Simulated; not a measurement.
**C₃H₇AlGe: a spread of methods and bases**

How do the results and run time of C₃H₇AlGe respond when the settings are drawn wide?

The runs use an electronic-structure code, Gaussian basis; the settings change from run to run.

### Step 1. The geometry

The structure was relaxed beforehand with PBE0-D4 in a triple-zeta def2 set.

SMILES `[CH3][Ge]1([AlH2])[CH]=[CH]1`, 12 atoms, charge 0, spin multiplicity 1.

Atoms are counted from 1 here; the program's logs count them from 0.

Bond lengths: C1–Ge2 1.963 Å, C1–H6 1.091 Å, C1–H7 1.091 Å, C1–H8 1.091 Å, Ge2–Al3 2.435 Å, Ge2–C4 1.954 Å, Ge2–C5 1.954 Å, Al3–H9 1.589 Å, Al3–H10 1.586 Å, C4–C5 1.305 Å, C4–H11 1.083 Å, C5–H12 1.083 Å. Angles: Ge2–C1–H6 110.6°, Ge2–C1–H7 110.7°, Ge2–C1–H8 108.8°, H6–C1–H7 108.6°, H6–C1–H8 109.1°, H7–C1–H8 109.1°, C1–Ge2–Al3 126.7°, C1–Ge2–C4 114.5°, C1–Ge2–C5 114.5°, Al3–Ge2–C4 115.6°, Al3–Ge2–C5 115.5°, C4–Ge2–C5 39.0°, Ge2–Al3–H9 122.0°, Ge2–Al3–H10 117.5°, H9–Al3–H10 120.4°, Ge2–C4–C5 70.5°, Ge2–C4–H11 150.2°, C5–C4–H11 139.3° and more.

### Step 2. r2SCANh/6-31G

This run has atoms shaken by 0.08 Å, D3(BJ) dispersion.

in.yaml reads:

```yaml
crystal:
  periodic: [false, false, false]
  atoms:
    - {symbol: C, position_ang: [-1.709163, 0.675767, 0.883428]}
    - {symbol: Ge, position_ang: [0.140316, -0.016248, -0.063485]}
    - {symbol: Al, position_ang: [2.213410, -0.306674, 1.227771]}
    - {symbol: C, position_ang: [-0.041363, -0.804117, -1.731025]}
    - {symbol: C, position_ang: [0.215280, 0.379998, -1.849903]}
    - {symbol: H, position_ang: [-2.125395, -0.190114, 1.474457]}
    - {symbol: H, position_ang: [-1.613595, 1.681769, 1.333303]}
    - {symbol: H, position_ang: [-2.566523, 0.669679, 0.076375]}
    - {symbol: H, position_ang: [2.094181, -0.049253, 2.944513]}
    - {symbol: H, position_ang: [3.419440, -0.833233, 0.225491]}
    - {symbol: H, position_ang: [-0.404685, -1.785688, -2.317357]}
    - {symbol: H, position_ang: [0.355510, 0.914786, -2.718769]}
basis:
  gaussian: {orbitals: 6-31G}
hamiltonian: {xc: {name: r2SCANh}, dispersion: d3bj}
output: {forces: true}
```

Command:

```
> dft run in.yaml --threads 4 --pin off --events-out ev --progress --plain --max-ram 10444MiB
```

Output (excerpt; [...] marks lines left out):

```text
Warning: the engine holds no damping parameters fitted to this dispersion correction and functional, so the run takes those fitted to r2scanh beside the three-body term, which d3bj leaves out (hamiltonian.dispersion, under Limitations)
Functional definition: r2SCANh
  name "r2SCANh"
  cite "Bursch, Neugebauer, Ehlert & Grimme, J. Chem. Phys. 156, 134105 (2022) doi:10.1063/5.0086040"
  cite "Furness, Kaplan, Ning, Perdew & Sun, J. Phys. Chem. Lett. 11, 8208 (2020) doi:10.1021/acs.jpclett.0c02405"
  cite "Furness, Kaplan, Ning, Perdew & Sun, J. Phys. Chem. Lett. 11, 9248 (2020) doi:10.1021/acs.jpclett.0c03077"
  parent r2scan
[...]
993 factors; integrals over basis functions are off by at most 2.3e-4 eV
[...]
mean field -66321.28506869 eV, -2437.2622720929 hartree, gradient 6.0e-5 eV, S^2 0.000000; 0 other end points of the search recorded, 0 dependent functions left out
[...]
reference -66321.28508195 eV, -2437.2622725800 hartree; 35, 35 occupied and 48, 48 virtual orbitals, 993 factors
Total energy: -66321.36898424 eV, -2437.2653559323 hartree
Atom 0 at    -1.709163     0.675767     0.883428 Å, force    -0.864044    -1.811681    -2.413374 eV/Å
Atom 1 at     0.140316    -0.016248    -0.063485 Å, force    -1.663903     1.344813     5.609293 eV/Å
Atom 2 at     2.213410    -0.306674     1.227771 Å, force    -0.282238     0.011011     0.613796 eV/Å
Atom 3 at    -0.041363    -0.804117    -1.731025 Å, force    -3.663344   -12.171964    -1.380934 eV/Å
Atom 4 at     0.215280     0.379998    -1.849903 Å, force     1.981625     7.073456    -3.066037 eV/Å
Atom 5 at    -2.125395    -0.190114     1.474457 Å, force     0.961153     1.180894     0.483675 eV/Å
Atom 6 at    -1.613595     1.681769     1.333303 Å, force    -0.082178    -0.835250     0.136401 eV/Å
Atom 7 at    -2.566523     0.669679     0.076375 Å, force     1.861122     0.610391     0.852234 eV/Å
Atom 8 at     2.094181    -0.049253     2.944513 Å, force     0.392518    -0.242054    -1.309966 eV/Å
Atom 9 at     3.419440    -0.833233     0.225491 Å, force    -0.149452     0.197717     0.625701 eV/Å
Atom 10 at    -0.404685    -1.785688    -2.317357 Å, force     1.198628     2.662965     1.252908 eV/Å
Atom 11 at     0.355510     0.914786    -2.718769 Å, force     0.310112     1.979702    -1.403698 eV/Å
Dipole moment:     0.049589    -0.055051    -0.111610 e Å
```

Wall time 1.2 s (4 threads of AMD EPYC 9R45, shared host).

Largest force 12.786 eV/Å, dipole 0.64 D.

### Step 3. CAM-B3LYP/aug-cc-pVDZ

This run has atoms shaken by 0.03 Å, density fitting with cc-pVTZ-jkfit, a point charge of -1.00 e beside it.

in.yaml reads:

```yaml
crystal:
  periodic: [false, false, false]
  atoms:
    - {symbol: C, position_ang: [-1.745123, 0.532106, 0.868628]}
    - {symbol: Ge, position_ang: [0.036548, -0.036559, 0.118866]}
    - {symbol: Al, position_ang: [2.093168, -0.304405, 1.263067]}
    - {symbol: C, position_ang: [-0.072023, -0.894282, -1.568188]}
    - {symbol: C, position_ang: [0.212472, 0.338962, -1.826709]}
    - {symbol: H, position_ang: [-2.083726, -0.193447, 1.562282]}
    - {symbol: H, position_ang: [-1.603378, 1.549467, 1.325860]}
    - {symbol: H, position_ang: [-2.411241, 0.624488, 0.013515]}
    - {symbol: H, position_ang: [2.194883, -0.151625, 2.879061]}
    - {symbol: H, position_ang: [3.404438, -0.809993, 0.463648]}
    - {symbol: H, position_ang: [-0.346862, -1.775648, -2.278835]}
    - {symbol: H, position_ang: [0.392260, 1.071719, -2.668969]}
basis:
  gaussian: {orbitals: aug-cc-pVDZ, fitting: {mean_field: cc-pVTZ-jkfit}, point_charges: [{charge: -1.00, position_ang: [7.701, -0.459, -0.398]}]}
hamiltonian: {xc: {name: CAM-B3LYP}}
output: {forces: true}
```

The command is unchanged.

Output (excerpt; [...] marks lines left out):

```text
Functional definition: CAM-B3LYP
  name "CAM-B3LYP"
  cite "Yanai, Tew & Handy, Chem. Phys. Lett. 393, 51 (2004) doi:10.1016/j.cplett.2004.06.011"
  cite "Iikura, Tsuneda, Yanai & Hirao, J. Chem. Phys. 115, 3540 (2001) doi:10.1063/1.1383587"
  cite "Becke, Phys. Rev. A 38, 3098 (1988) doi:10.1103/PhysRevA.38.3098"
  cite "Lee, Yang & Parr, Phys. Rev. B 37, 785 (1988) doi:10.1103/PhysRevB.37.785"
  cite "Vosko, Wilk & Nusair, Can. J. Phys. 58, 1200 (1980) doi:10.1139/p80-159"
[...]
  # Exact exchange under (alpha + beta erf(omega r))/r, Becke's under what is left of 1/r.
[...]
775 factors; integrals over basis functions are off by at most 3.4e-1 eV
775 factors; integrals over basis functions are off by at most 3.1e-2 eV
[...]
mean field -66338.08909655 eV, -2437.8798087266 hartree, gradient 4.2e-5 eV, S^2 0.000000; 0 other end points of the search recorded, 0 dependent functions left out
[...]
Atom 2 at     2.093168    -0.304405     1.263067 Å, force     1.342692    -0.420814     0.667141 eV/Å
Atom 3 at    -0.072023    -0.894282    -1.568188 Å, force    -1.130054    -3.128405    -2.619283 eV/Å
Atom 4 at     0.212472     0.338962    -1.826709 Å, force     0.619363     2.349103    -0.398935 eV/Å
Atom 5 at    -2.083726    -0.193447     1.562282 Å, force    -0.578714    -0.707606     0.969611 eV/Å
Atom 6 at    -1.603378     1.549467     1.325860 Å, force    -0.290422    -0.889633    -0.132152 eV/Å
Atom 7 at    -2.411241     0.624488     0.013515 Å, force    -0.319360    -0.032678    -0.090875 eV/Å
Atom 8 at     2.194883    -0.151625     2.879061 Å, force    -0.162607     0.072921    -0.406729 eV/Å
Atom 9 at     3.404438    -0.809993     0.463648 Å, force    -0.522472     0.202373     0.144634 eV/Å
Atom 10 at    -0.346862    -1.775648    -2.278835 Å, force     0.559024     1.253715     1.487420 eV/Å
Atom 11 at     0.392260     1.071719    -2.668969 Å, force    -0.253830    -1.022109     0.950084 eV/Å
Dipole moment:     0.199789     0.051939    -0.039995 e Å
```

It took 1.9 s on 4 threads of AMD EPYC 9R45, shared host; peak memory 0.7 GiB.

Largest force 4.234 eV/Å, dipole 1.01 D.

### Step 4. BHLYP/6-31G

This run has unrestricted orbitals, D4 dispersion, the search for lower states set to full.

in.yaml reads:

```yaml
crystal:
  periodic: [false, false, false]
  atoms:
    - {symbol: C, position_ang: [-1.702183, 0.562888, 0.827561]}
    - {symbol: Ge, position_ang: [0.020049, -0.000183, 0.072743]}
    - {symbol: Al, position_ang: [2.095857, -0.356979, 1.294743]}
    - {symbol: C, position_ang: [-0.108306, -0.903197, -1.655147]}
    - {symbol: C, position_ang: [0.218258, 0.346989, -1.840114]}
    - {symbol: H, position_ang: [-2.059022, -0.165797, 1.556862]}
    - {symbol: H, position_ang: [-1.607760, 1.530972, 1.321607]}
    - {symbol: H, position_ang: [-2.430052, 0.644343, 0.019517]}
    - {symbol: H, position_ang: [2.196812, -0.140029, 2.865956]}
    - {symbol: H, position_ang: [3.366375, -0.817369, 0.463758]}
    - {symbol: H, position_ang: [-0.325369, -1.789856, -2.238087]}
    - {symbol: H, position_ang: [0.412243, 1.033115, -2.655398]}
basis:
  gaussian: {orbitals: 6-31G}
magnetization: {spin_polarized: true, initial_magnetization: 0}
hamiltonian: {xc: {name: BHLYP}, dispersion: d4}
scf: {lower_state_search: full}
output: {forces: true}
```

Same command.

Output (excerpt; [...] marks lines left out):

```text
Functional definition: BHLYP
  name "BHLYP"
  cite "Becke, J. Chem. Phys. 98, 1372 (1993) doi:10.1063/1.464304"
  cite "Becke, Phys. Rev. A 38, 3098 (1988) doi:10.1103/PhysRevA.38.3098"
  cite "Lee, Yang & Parr, Phys. Rev. B 37, 785 (1988) doi:10.1103/PhysRevB.37.785"
[...]
993 factors; integrals over basis functions are off by at most 2.3e-4 eV
[...]
mean field -66323.98444833 eV, -2437.3614724646 hartree, gradient 3.2e-5 eV, S^2 0.000000; 0 other end points of the search recorded, 0 dependent functions left out
[...]
reference -66323.98463990 eV, -2437.3614795050 hartree; 35, 35 occupied and 48, 48 virtual orbitals, 993 factors
Total energy: -66324.34781033 eV, -2437.3748257719 hartree
Atom 0 at    -1.702183     0.562888     0.827561 Å, force    -0.082938     0.035679     0.114985 eV/Å
Atom 1 at     0.020049    -0.000183     0.072743 Å, force    -0.082365     0.078139     0.361973 eV/Å
Atom 2 at     2.095857    -0.356979     1.294743 Å, force    -0.070126     0.024191     0.031077 eV/Å
Atom 3 at    -0.108306    -0.903197    -1.655147 Å, force    -0.240862    -0.855116    -0.378667 eV/Å
Atom 4 at     0.218258     0.346989    -1.840114 Å, force     0.174834     0.726485    -0.608480 eV/Å
Atom 5 at    -2.059022    -0.165797     1.556862 Å, force     0.041786     0.135284    -0.131499 eV/Å
Atom 6 at    -1.607760     1.530972     1.321607 Å, force    -0.037311    -0.166526    -0.090736 eV/Å
Atom 7 at    -2.430052     0.644343     0.019517 Å, force     0.124009    -0.011476     0.155106 eV/Å
Atom 8 at     2.196812    -0.140029     2.865956 Å, force     0.026493     0.009602     0.113460 eV/Å
Atom 9 at     3.366375    -0.817369     0.463758 Å, force     0.098355    -0.033553    -0.047799 eV/Å
Atom 10 at    -0.325369    -1.789856    -2.238087 Å, force     0.107596     0.348738     0.193486 eV/Å
Atom 11 at     0.412243     1.033115    -2.655398 Å, force    -0.059472    -0.291448     0.287093 eV/Å
Dipole moment:    -0.091938     0.026144     0.020183 e Å
```

Wall time 1.3 s (4 threads of AMD EPYC 9R45, shared host); peak memory 0.3 GiB.

Largest force 0.966 eV/Å, dipole 0.47 D, ⟨S²⟩ 0.000.

### Step 5. SPW92/aug-cc-pVTZ

This run has multiplicity 3, atoms shaken by 0.03 Å.

in.yaml reads:

```yaml
crystal:
  periodic: [false, false, false]
  atoms:
    - {symbol: C, position_ang: [-1.676656, 0.538614, 0.788272]}
    - {symbol: Ge, position_ang: [0.037171, 0.019097, 0.087806]}
    - {symbol: Al, position_ang: [2.096947, -0.373140, 1.321544]}
    - {symbol: C, position_ang: [-0.090426, -0.924397, -1.643082]}
    - {symbol: C, position_ang: [0.201861, 0.379418, -1.830583]}
    - {symbol: H, position_ang: [-2.093611, -0.162016, 1.615983]}
    - {symbol: H, position_ang: [-1.616003, 1.538239, 1.342921]}
    - {symbol: H, position_ang: [-2.398519, 0.607537, 0.035314]}
    - {symbol: H, position_ang: [2.235150, -0.107717, 2.878673]}
    - {symbol: H, position_ang: [3.374070, -0.820568, 0.452018]}
    - {symbol: H, position_ang: [-0.349176, -1.775592, -2.313288]}
    - {symbol: H, position_ang: [0.407798, 1.047865, -2.630487]}
basis:
  gaussian: {orbitals: aug-cc-pVTZ}
magnetization: {spin_polarized: true, initial_magnetization: 2}
hamiltonian: {xc: {name: SPW92}}
output: {forces: true}
```

Same command.

Output (excerpt; [...] marks lines left out):

```text
Functional definition: SPW92
  name "SPW92"
  cite "Dirac, Proc. Camb. Phil. Soc. 26, 376 (1930) doi:10.1017/S0305004100016108"
  cite "Slater, Phys. Rev. 81, 385 (1951) doi:10.1103/PhysRev.81.385"
  cite "Perdew & Wang, Phys. Rev. B 45, 13244 (1992) doi:10.1103/PhysRevB.45.13244"
[...]
1826 factors; their error is unknown
[...]
mean field -66191.87829096 eV, -2432.5066607264 hartree, gradient 5.1e-6 eV, S^2 2.003102; 8 other end points of the search recorded, 0 dependent functions left out
[...]
reference -66191.87838888 eV, -2432.5066643249 hartree; 36, 34 occupied and 372, 374 virtual orbitals, 1826 factors
Total energy: -66191.87838888 eV, -2432.5066643249 hartree
Atom 0 at    -1.676656     0.538614     0.788272 Å, force     0.070827    -0.289675     3.762397 eV/Å
Atom 1 at     0.037171     0.019097     0.087806 Å, force     0.267312     0.217116     0.458246 eV/Å
Atom 2 at     2.096947    -0.373140     1.321544 Å, force     0.667266     0.072733     0.037990 eV/Å
Atom 3 at    -0.090426    -0.924397    -1.643082 Å, force    -0.198655     1.651519    -0.498597 eV/Å
Atom 4 at     0.201861     0.379418    -1.830583 Å, force    -0.764852    -2.809171     0.208106 eV/Å
Atom 5 at    -2.093611    -0.162016     1.615983 Å, force     0.651243     0.731297    -1.237224 eV/Å
Atom 6 at    -1.616003     1.538239     1.342921 Å, force     0.323350    -0.946669    -0.770862 eV/Å
Atom 7 at    -2.398519     0.607537     0.035314 Å, force    -1.225465     0.031209    -1.579579 eV/Å
Atom 8 at     2.235150    -0.107717     2.878673 Å, force    -0.334000     0.100357     0.189603 eV/Å
Atom 9 at     3.374070    -0.820568     0.452018 Å, force    -0.283131     0.008682    -0.186228 eV/Å
Atom 10 at    -0.349176    -1.775592    -2.313288 Å, force     0.040052     0.335686     0.340683 eV/Å
Atom 11 at     0.407798     1.047865    -2.630487 Å, force     0.786053     0.896914    -0.724534 eV/Å
Dipole moment:    -0.780676     0.166778    -0.467224 e Å
```

Wall time 16 s (4 threads of AMD EPYC 9R45, shared host); peak memory 2.7 GiB.

Largest force 3.774 eV/Å, dipole 4.44 D, ⟨S²⟩ 2.003.

(Part 1 of 2 ends here.)
